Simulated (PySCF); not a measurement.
# SbCl (triplet): changing the method

Aim: see what other levels and later steps give for SbCl (triplet).

The runs use PySCF 2.14.0; each script names its method and basis.

8 further runs of the same task are left out: 1 for a known fault of the program, 7 that didn't finish.

## 1. Where the work starts

SbCl (triplet): 2 atoms, charge 0, spin multiplicity 3.

Bond lengths: Sb1–Cl2 2.218 Å.

## 2. Base script

The input, input.py:

```python
from pyscf import gto, dft

mol = gto.M(
    atom='Sb 0 0 0; Cl 0 0 2.218',
    basis='sbkjc',
    ecp={'Sb': 'sbkjc', 'Cl': 'sbkjc'},
    charge=0,
    spin=2,
    symmetry=True,
    verbose=4,
)
mf = dft.ROKS(mol, xc='b3lyp5')
mf.kernel()
mf.mulliken_pop()
mf.dip_moment()
print('orbital energies (hartree):', mf.mo_energy[..., max(0, mol.nelec[1]-3):mol.nelec[0]+3].round(4))
```

The run is started by

```
$ python input.py
```

What it wrote:

```text
PySCF version 2.14.0

[INPUT] verbose = 4
[INPUT] num. atoms = 2
[INPUT] num. electrons = 12
[INPUT] charge = 0
[INPUT] spin (= nelec alpha-beta = 2S) = 2
[INPUT] symmetry True subgroup None
[INPUT] Mole.unit = angstrom
[INPUT] Symbol           X                Y                Z      unit          X                Y                Z       unit  Magmom
[INPUT]  1 Sb     0.000000000000   0.000000000000   0.000000000000 AA    0.000000000000   0.000000000000   0.000000000000 Bohr   0.0
[INPUT]  2 Cl     0.000000000000   0.000000000000   2.218000000000 AA    0.000000000000   0.000000000000   4.191412544285 Bohr   0.0

nuclear repulsion = 8.35040684499549
point group symmetry = Coov
symmetry origin: [0.         0.         1.04785314]
symmetry axis x: [1. 0. 0.]
symmetry axis y: [0. 1. 0.]
symmetry axis z: [0. 0. 1.]
num. orbitals of irrep A1 = 8
num. orbitals of irrep E1x = 4
num. orbitals of irrep E1y = 4
number of shells = 8
number of NR pGTOs = 36
number of NR cGTOs = 16
basis = sbkjc
ecp = {'Sb': 'sbkjc', 'Cl': 'sbkjc'}

******** <class 'pyscf.dft.rks_symm.SymAdaptedROKS'> ********
method = SymAdaptedROKS
initial guess = minao
damping factor = 0
level_shift factor = 0
DIIS = <class 'pyscf.scf.diis.CDIIS'>
diis_start_cycle = 1
diis_space = 8
diis_damp = 0
SCF conv_tol = 1e-09
SCF conv_tol_grad = None
SCF max_cycles = 50
direct_scf = True
direct_scf_tol = 1e-13
num. doubly occ = 5  num. singly occ = 2
XC library pyscf.dft.libxc version 7.0.0
    S. Lehtola, C. Steigemann, M. J.T. Oliveira, and M. A.L. Marques.,  SoftwareX 7, 1–5 (2018)
XC functionals = b3lyp5
    P. A. M. Dirac.,  Math. Proc. Cambridge Philos. Soc. 26, 376 (1930)
    F. Bloch.,  Z. Phys. 57, 545 (1929)
    A. D. Becke.,  Phys. Rev. A 38, 3098 (1988)
    C. Lee, W. Yang, and R. G. Parr.,  Phys. Rev. B 37, 785 (1988)
    B. Miehlich, A. Savin, H. Stoll, and H. Preuss.,  Chem. Phys. Lett. 157, 200 (1989)
    S. H. Vosko, L. Wilk, and M. Nusair.,  Can. J. Phys. 58, 1200 (1980)
radial grids:
    Treutler-Ahlrichs [JCP 102, 346 (1995); DOI:10.1063/1.469408] (M4) radial grids

becke partition: Becke, JCP 88, 2547 (1988); DOI:10.1063/1.454033
pruning grids: <function nwchem_prune>
grids dens level: 3
symmetrized grids: True
atomic radii adjust function: <function treutler_atomic_radii_adjust>
small_rho_cutoff = 0
Freeze 0 electrons in irreps []
    12 free electrons in irreps A1 E1x E1y
Set gradient conv threshold to 3.16228e-05
tot grids = 40840
init E= -19.6170477922022
HOMO (E1y) = -0.0674990142965014  LUMO (A1) = 0.0425967608736532
cycle= 1 E= -19.9383521328918  delta_E= -0.321  |g|= 0.865  |ddm|= 2.34
HOMO (E1y) = -0.168494047225687  LUMO (A1) = -0.0785358151204267
cycle= 2 E= -19.9396091222288  delta_E= -0.00126  |g|= 0.827  |ddm|=  1.8
HOMO (E1y) = -0.190369877607491  LUMO (A1) = -0.0651456912792691
cycle= 3 E= -20.3054627869826  delta_E= -0.366  |g|= 0.0308  |ddm|= 1.11
HOMO (E1y) = -0.168373587231227  LUMO (A1) = -0.0457180411999273
cycle= 4 E= -20.3058212685556  delta_E= -0.000358  |g|= 0.0252  |ddm|= 0.075
HOMO (E1y) = -0.172772346686004  LUMO (A1) = -0.0480848218013689
cycle= 5 E= -20.3061959813549  delta_E= -0.000375  |g|= 0.00447  |ddm|= 0.034
HOMO (E1y) = -0.171917193560498  LUMO (A1) = -0.0473009329728955
cycle= 6 E= -20.3062052981782  delta_E= -9.32e-06  |g|= 0.000452  |ddm|= 0.00567
HOMO (E1y) = -0.171985348976403  LUMO (A1) = -0.0473285204277245
cycle= 7 E= -20.3062054063368  delta_E= -1.08e-07  |g|= 2.03e-05  |ddm|= 0.000661
HOMO (E1y) = -0.171979853869577  LUMO (A1) = -0.0473274084474294
cycle= 8 E= -20.3062054066205  delta_E= -2.84e-10  |g|= 1.54e-06  |ddm|= 3.86e-05
HOMO (E1y) = -0.171980437492249  LUMO (A1) = -0.047327527169972
Extra cycle  E= -20.3062054066192  delta_E= 1.26e-12  |g|= 2.21e-06  |ddm|= 4.96e-06
converged SCF energy = -20.3062054066192
 ** Mulliken pop  **
pop of  0 Sb 5s           1.73087
pop of  0 Sb 6s           0.28500
pop of  0 Sb 5px          0.88386
pop of  0 Sb 5py          0.88386
pop of  0 Sb 5pz          0.58983
pop of  0 Sb 6px          0.19853
pop of  0 Sb 6py          0.19853
pop of  0 Sb 6pz         -0.04295
pop of  1 Cl 3s           1.52330
pop of  1 Cl 4s           0.45459
pop of  1 Cl 3px          1.33462
pop of  1 Cl 3py          1.33462
pop of  1 Cl 3pz          1.14781
pop of  1 Cl 4px          0.58298
pop of  1 Cl 4py          0.58298
pop of  1 Cl 4pz          0.31154
 ** Mulliken atomic charges  **
charge of    0Sb =      0.27245
charge of    1Cl =     -0.27245
Dipole moment(X, Y, Z, Debye):  0.00000,  0.00000, -2.05160
orbital energies (hartree): [-0.3595 -0.3528 -0.3528 -0.172  -0.172  -0.0473  0.1433  0.1433]
```

Run time: 1.1 s. Hardware: 1 thread, shared host.

In short: E(SCF) = -20.306205 Eh, 8 cycles, μ = 2.05 D.

The bond length is a typed value, not an optimised one. The triplet is typed in the script; nothing here shows that it is the ground state.

## 3. UKS

Variant 1 changes SCF type: ROKS → UKS.

The input, input.py:

```python
from pyscf import gto, dft

mol = gto.M(
    atom='Sb 0 0 0; Cl 0 0 2.218',
    basis='sbkjc',
    ecp={'Sb': 'sbkjc', 'Cl': 'sbkjc'},
    charge=0,
    spin=2,
    symmetry=True,
    verbose=4,
)
mf = dft.UKS(mol, xc='b3lyp5')
mf.kernel()
mf.mulliken_pop()
mf.dip_moment()
print('orbital energies (hartree):', [e[max(0, n-3):n+3].round(4) for e, n in zip(mf.mo_energy, mol.nelec)])
```

The run is started by

```
$ python input.py
```

What it wrote:

```text
[lines on the frontier levels of each cycle are left out]
PySCF version 2.14.0

[INPUT] verbose = 4
[INPUT] num. atoms = 2
[INPUT] num. electrons = 12
[INPUT] charge = 0
[INPUT] spin (= nelec alpha-beta = 2S) = 2
[INPUT] symmetry True subgroup None
[INPUT] Mole.unit = angstrom
[INPUT] Symbol           X                Y                Z      unit          X                Y                Z       unit  Magmom
[INPUT]  1 Sb     0.000000000000   0.000000000000   0.000000000000 AA    0.000000000000   0.000000000000   0.000000000000 Bohr   0.0
[INPUT]  2 Cl     0.000000000000   0.000000000000   2.218000000000 AA    0.000000000000   0.000000000000   4.191412544285 Bohr   0.0

nuclear repulsion = 8.35040684499549
point group symmetry = Coov
symmetry origin: [0.         0.         1.04785314]
symmetry axis x: [1. 0. 0.]
symmetry axis y: [0. 1. 0.]
symmetry axis z: [0. 0. 1.]
num. orbitals of irrep A1 = 8
num. orbitals of irrep E1x = 4
num. orbitals of irrep E1y = 4
number of shells = 8
number of NR pGTOs = 36
number of NR cGTOs = 16
basis = sbkjc
ecp = {'Sb': 'sbkjc', 'Cl': 'sbkjc'}

******** <class 'pyscf.dft.uks_symm.SymAdaptedUKS'> ********
method = SymAdaptedUKS
initial guess = minao
damping factor = 0
level_shift factor = 0
DIIS = <class 'pyscf.scf.diis.CDIIS'>
diis_start_cycle = 1
diis_space = 8
diis_damp = 0
SCF conv_tol = 1e-09
SCF conv_tol_grad = None
SCF max_cycles = 50
direct_scf = True
direct_scf_tol = 1e-13
number electrons alpha = 7  beta = 5
XC library pyscf.dft.libxc version 7.0.0
    S. Lehtola, C. Steigemann, M. J.T. Oliveira, and M. A.L. Marques.,  SoftwareX 7, 1–5 (2018)
XC functionals = b3lyp5
    P. A. M. Dirac.,  Math. Proc. Cambridge Philos. Soc. 26, 376 (1930)
    F. Bloch.,  Z. Phys. 57, 545 (1929)
    A. D. Becke.,  Phys. Rev. A 38, 3098 (1988)
    C. Lee, W. Yang, and R. G. Parr.,  Phys. Rev. B 37, 785 (1988)
    B. Miehlich, A. Savin, H. Stoll, and H. Preuss.,  Chem. Phys. Lett. 157, 200 (1989)
    S. H. Vosko, L. Wilk, and M. Nusair.,  Can. J. Phys. 58, 1200 (1980)
radial grids:
    Treutler-Ahlrichs [JCP 102, 346 (1995); DOI:10.1063/1.469408] (M4) radial grids

becke partition: Becke, JCP 88, 2547 (1988); DOI:10.1063/1.454033
pruning grids: <function nwchem_prune>
grids dens level: 3
symmetrized grids: True
atomic radii adjust function: <function treutler_atomic_radii_adjust>
small_rho_cutoff = 0
Freeze 0 electrons in irreps []
    12 free electrons in irreps A1 E1x E1y
Set gradient conv threshold to 3.16228e-05
tot grids = 40840
init E= -19.6170477922022

cycle= 1 E= -19.9383521328917  delta_E= -0.321  |g|= 0.67  |ddm|= 2.34
cycle= 2 E= -19.9637323783443  delta_E= -0.0254  |g|= 0.587  |ddm|= 1.76
cycle= 3 E= -20.3059111477361  delta_E= -0.342  |g|= 0.0189  |ddm|=  1.1
cycle= 4 E= -20.306563762186  delta_E= -0.000653  |g|= 0.00862  |ddm|= 0.0661
cycle= 5 E= -20.3066520205941  delta_E= -8.83e-05  |g|= 0.00116  |ddm|= 0.0219
cycle= 6 E= -20.3066553815597  delta_E= -3.36e-06  |g|= 0.00023  |ddm|= 0.00455
cycle= 7 E= -20.3066554614885  delta_E= -7.99e-08  |g|= 3.67e-05  |ddm|= 0.000702
cycle= 8 E= -20.3066554642175  delta_E= -2.73e-09  |g|= 7.32e-06  |ddm|= 0.000142
cycle= 9 E= -20.306655464365  delta_E= -1.48e-10  |g|= 1.15e-06  |ddm|= 3.68e-05
Extra cycle  E= -20.3066554643677  delta_E= -2.64e-12  |g|= 9.54e-07  |ddm|= 5.39e-06
converged SCF energy = -20.3066554643677  <S^2> = 2.0019752  2S+1 = 3.0013165
 ** Mulliken pop       alpha | beta **
pop of  0 Sb 5s        0.87371 | 0.85615
pop of  0 Sb 6s        0.14475 | 0.13980
pop of  0 Sb 5px       0.81833 | 0.06612
pop of  0 Sb 5py       0.81833 | 0.06612
pop of  0 Sb 5pz       0.30240 | 0.28812
pop of  0 Sb 6px       0.18632 | 0.01175
pop of  0 Sb 6py       0.18632 | 0.01175
pop of  0 Sb 6pz      -0.02424 | -0.01807
pop of  1 Cl 3s        0.76301 | 0.76027
pop of  1 Cl 4s        0.22581 | 0.22886
pop of  1 Cl 3px       0.70759 | 0.62704
pop of  1 Cl 3py       0.70759 | 0.62704
pop of  1 Cl 3pz       0.56589 | 0.58187
pop of  1 Cl 4px       0.28776 | 0.29509
pop of  1 Cl 4py       0.28776 | 0.29509
pop of  1 Cl 4pz       0.14868 | 0.16300
In total             7.00000 | 5.00000
 ** Mulliken atomic charges   ( Nelec_alpha | Nelec_beta ) **
charge of  0Sb =      0.27235  (     3.30591      1.42173 )
charge of  1Cl =     -0.27235  (     3.69409      3.57827 )
Dipole moment(X, Y, Z, Debye):  0.00000,  0.00000, -2.03782
orbital energies (hartree): [array([-0.3626, -0.2236, -0.2236, -0.0564,  0.1339,  0.1339]), array([-0.3487, -0.3448, -0.3448, -0.1207, -0.1207, -0.0381])]
```

Run time: 1.1 s. Hardware: 1 thread, shared host.

Result: E(SCF) = -20.306655 Eh (-0.0122 eV from the base), 9 cycles, ⟨S²⟩ = 2.002, μ = 2.04 D.

## 4. Wb97

Variant 2 changes functional: b3lyp5 → wb97.

input.py, as its differences from that of step 2:

```diff
@@ -11,3 +11,3 @@
 )
-mf = dft.ROKS(mol, xc='b3lyp5')
+mf = dft.ROKS(mol, xc='wb97')
 mf.kernel()
```

The run is started by

```
$ python input.py
```

What it wrote:

```text
PySCF version 2.14.0

[INPUT] verbose = 4
[INPUT] num. atoms = 2
[INPUT] num. electrons = 12
[INPUT] charge = 0
[INPUT] spin (= nelec alpha-beta = 2S) = 2
[INPUT] symmetry True subgroup None
[INPUT] Mole.unit = angstrom
[INPUT] Symbol           X                Y                Z      unit          X                Y                Z       unit  Magmom
[INPUT]  1 Sb     0.000000000000   0.000000000000   0.000000000000 AA    0.000000000000   0.000000000000   0.000000000000 Bohr   0.0
[INPUT]  2 Cl     0.000000000000   0.000000000000   2.218000000000 AA    0.000000000000   0.000000000000   4.191412544285 Bohr   0.0

nuclear repulsion = 8.35040684499549
point group symmetry = Coov
symmetry origin: [0.         0.         1.04785314]
symmetry axis x: [1. 0. 0.]
symmetry axis y: [0. 1. 0.]
symmetry axis z: [0. 0. 1.]
num. orbitals of irrep A1 = 8
num. orbitals of irrep E1x = 4
num. orbitals of irrep E1y = 4
number of shells = 8
number of NR pGTOs = 36
number of NR cGTOs = 16
basis = sbkjc
ecp = {'Sb': 'sbkjc', 'Cl': 'sbkjc'}

******** <class 'pyscf.dft.rks_symm.SymAdaptedROKS'> ********
method = SymAdaptedROKS
initial guess = minao
damping factor = 0
level_shift factor = 0
DIIS = <class 'pyscf.scf.diis.CDIIS'>
diis_start_cycle = 1
diis_space = 8
diis_damp = 0
SCF conv_tol = 1e-09
SCF conv_tol_grad = None
SCF max_cycles = 50
direct_scf = True
direct_scf_tol = 1e-13
num. doubly occ = 5  num. singly occ = 2
XC library pyscf.dft.libxc version 7.0.0
    S. Lehtola, C. Steigemann, M. J.T. Oliveira, and M. A.L. Marques.,  SoftwareX 7, 1–5 (2018)
XC functionals = wb97
    J.-D. Chai and M. Head-Gordon.,  J. Chem. Phys. 128, 084106 (2008)
radial grids:
    Treutler-Ahlrichs [JCP 102, 346 (1995); DOI:10.1063/1.469408] (M4) radial grids

becke partition: Becke, JCP 88, 2547 (1988); DOI:10.1063/1.454033
pruning grids: <function nwchem_prune>
grids dens level: 3
symmetrized grids: True
atomic radii adjust function: <function treutler_atomic_radii_adjust>
small_rho_cutoff = 0
Freeze 0 electrons in irreps []
    12 free electrons in irreps A1 E1x E1y
Set gradient conv threshold to 3.16228e-05
tot grids = 40840
init E= -19.4646750160441
HOMO (E1y) = -0.0761790316213957  LUMO (A1) = 0.0836371903454535
cycle= 1 E= -20.2290715982604  delta_E= -0.764  |g|= 0.389  |ddm|= 2.08
HOMO (E1y) = -0.184857528904809  LUMO (A1) = 0.00404174205322838
cycle= 2 E= -20.2827106700583  delta_E= -0.0536  |g|= 0.281  |ddm|= 0.72
HOMO (E1y) = -0.193663090168863  LUMO (A1) = 0.021738252813055
cycle= 3 E= -20.3171637991615  delta_E= -0.0345  |g|= 0.0262  |ddm|= 0.303
HOMO (E1y) = -0.181631969086348  LUMO (A1) = 0.0316914525750247
cycle= 4 E= -20.3178449792953  delta_E= -0.000681  |g|= 0.00637  |ddm|= 0.0647
HOMO (E1y) = -0.183914486552345  LUMO (A1) = 0.030652519320655
cycle= 5 E= -20.317872992819  delta_E= -2.8e-05  |g|= 0.000938  |ddm|= 0.0123
HOMO (E1y) = -0.183683174199772  LUMO (A1) = 0.0308529258252552
cycle= 6 E= -20.3178743548081  delta_E= -1.36e-06  |g|= 0.000256  |ddm|= 0.0026
HOMO (E1y) = -0.183740974671655  LUMO (A1) = 0.0308363573365655
cycle= 7 E= -20.3178744196799  delta_E= -6.49e-08  |g|= 1.13e-05  |ddm|= 0.00064
HOMO (E1y) = -0.183742467456065  LUMO (A1) = 0.0308340144569932
cycle= 8 E= -20.3178744198429  delta_E= -1.63e-10  |g|= 9.73e-07  |ddm|= 3.51e-05
HOMO (E1y) = -0.183742146232061  LUMO (A1) = 0.0308341547756437
Extra cycle  E= -20.3178744198436  delta_E= -7.35e-13  |g|= 2.59e-07  |ddm|= 2.33e-06
converged SCF energy = -20.3178744198436
 ** Mulliken pop  **
pop of  0 Sb 5s           1.69989
pop of  0 Sb 6s           0.31450
pop of  0 Sb 5px          0.90059
pop of  0 Sb 5py          0.90059
pop of  0 Sb 5pz          0.58763
pop of  0 Sb 6px          0.16884
pop of  0 Sb 6py          0.16884
pop of  0 Sb 6pz         -0.03703
pop of  1 Cl 3s           1.50402
pop of  1 Cl 4s           0.45013
pop of  1 Cl 3px          1.34602
pop of  1 Cl 3py          1.34602
pop of  1 Cl 3pz          1.16242
pop of  1 Cl 4px          0.58455
pop of  1 Cl 4py          0.58455
pop of  1 Cl 4pz          0.31845
 ** Mulliken atomic charges  **
charge of    0Sb =      0.29614
charge of    1Cl =     -0.29614
Dipole moment(X, Y, Z, Debye):  0.00000,  0.00000, -2.46016
orbital energies (hartree): [-0.4636 -0.4636 -0.4575 -0.1837 -0.1837  0.0308  0.232   0.232 ]
```

It took 1.1 s on 1 thread, shared host.

This run: E(SCF) = -20.317874 Eh, 8 cycles, μ = 2.46 D.

[end of part 1 of 2]
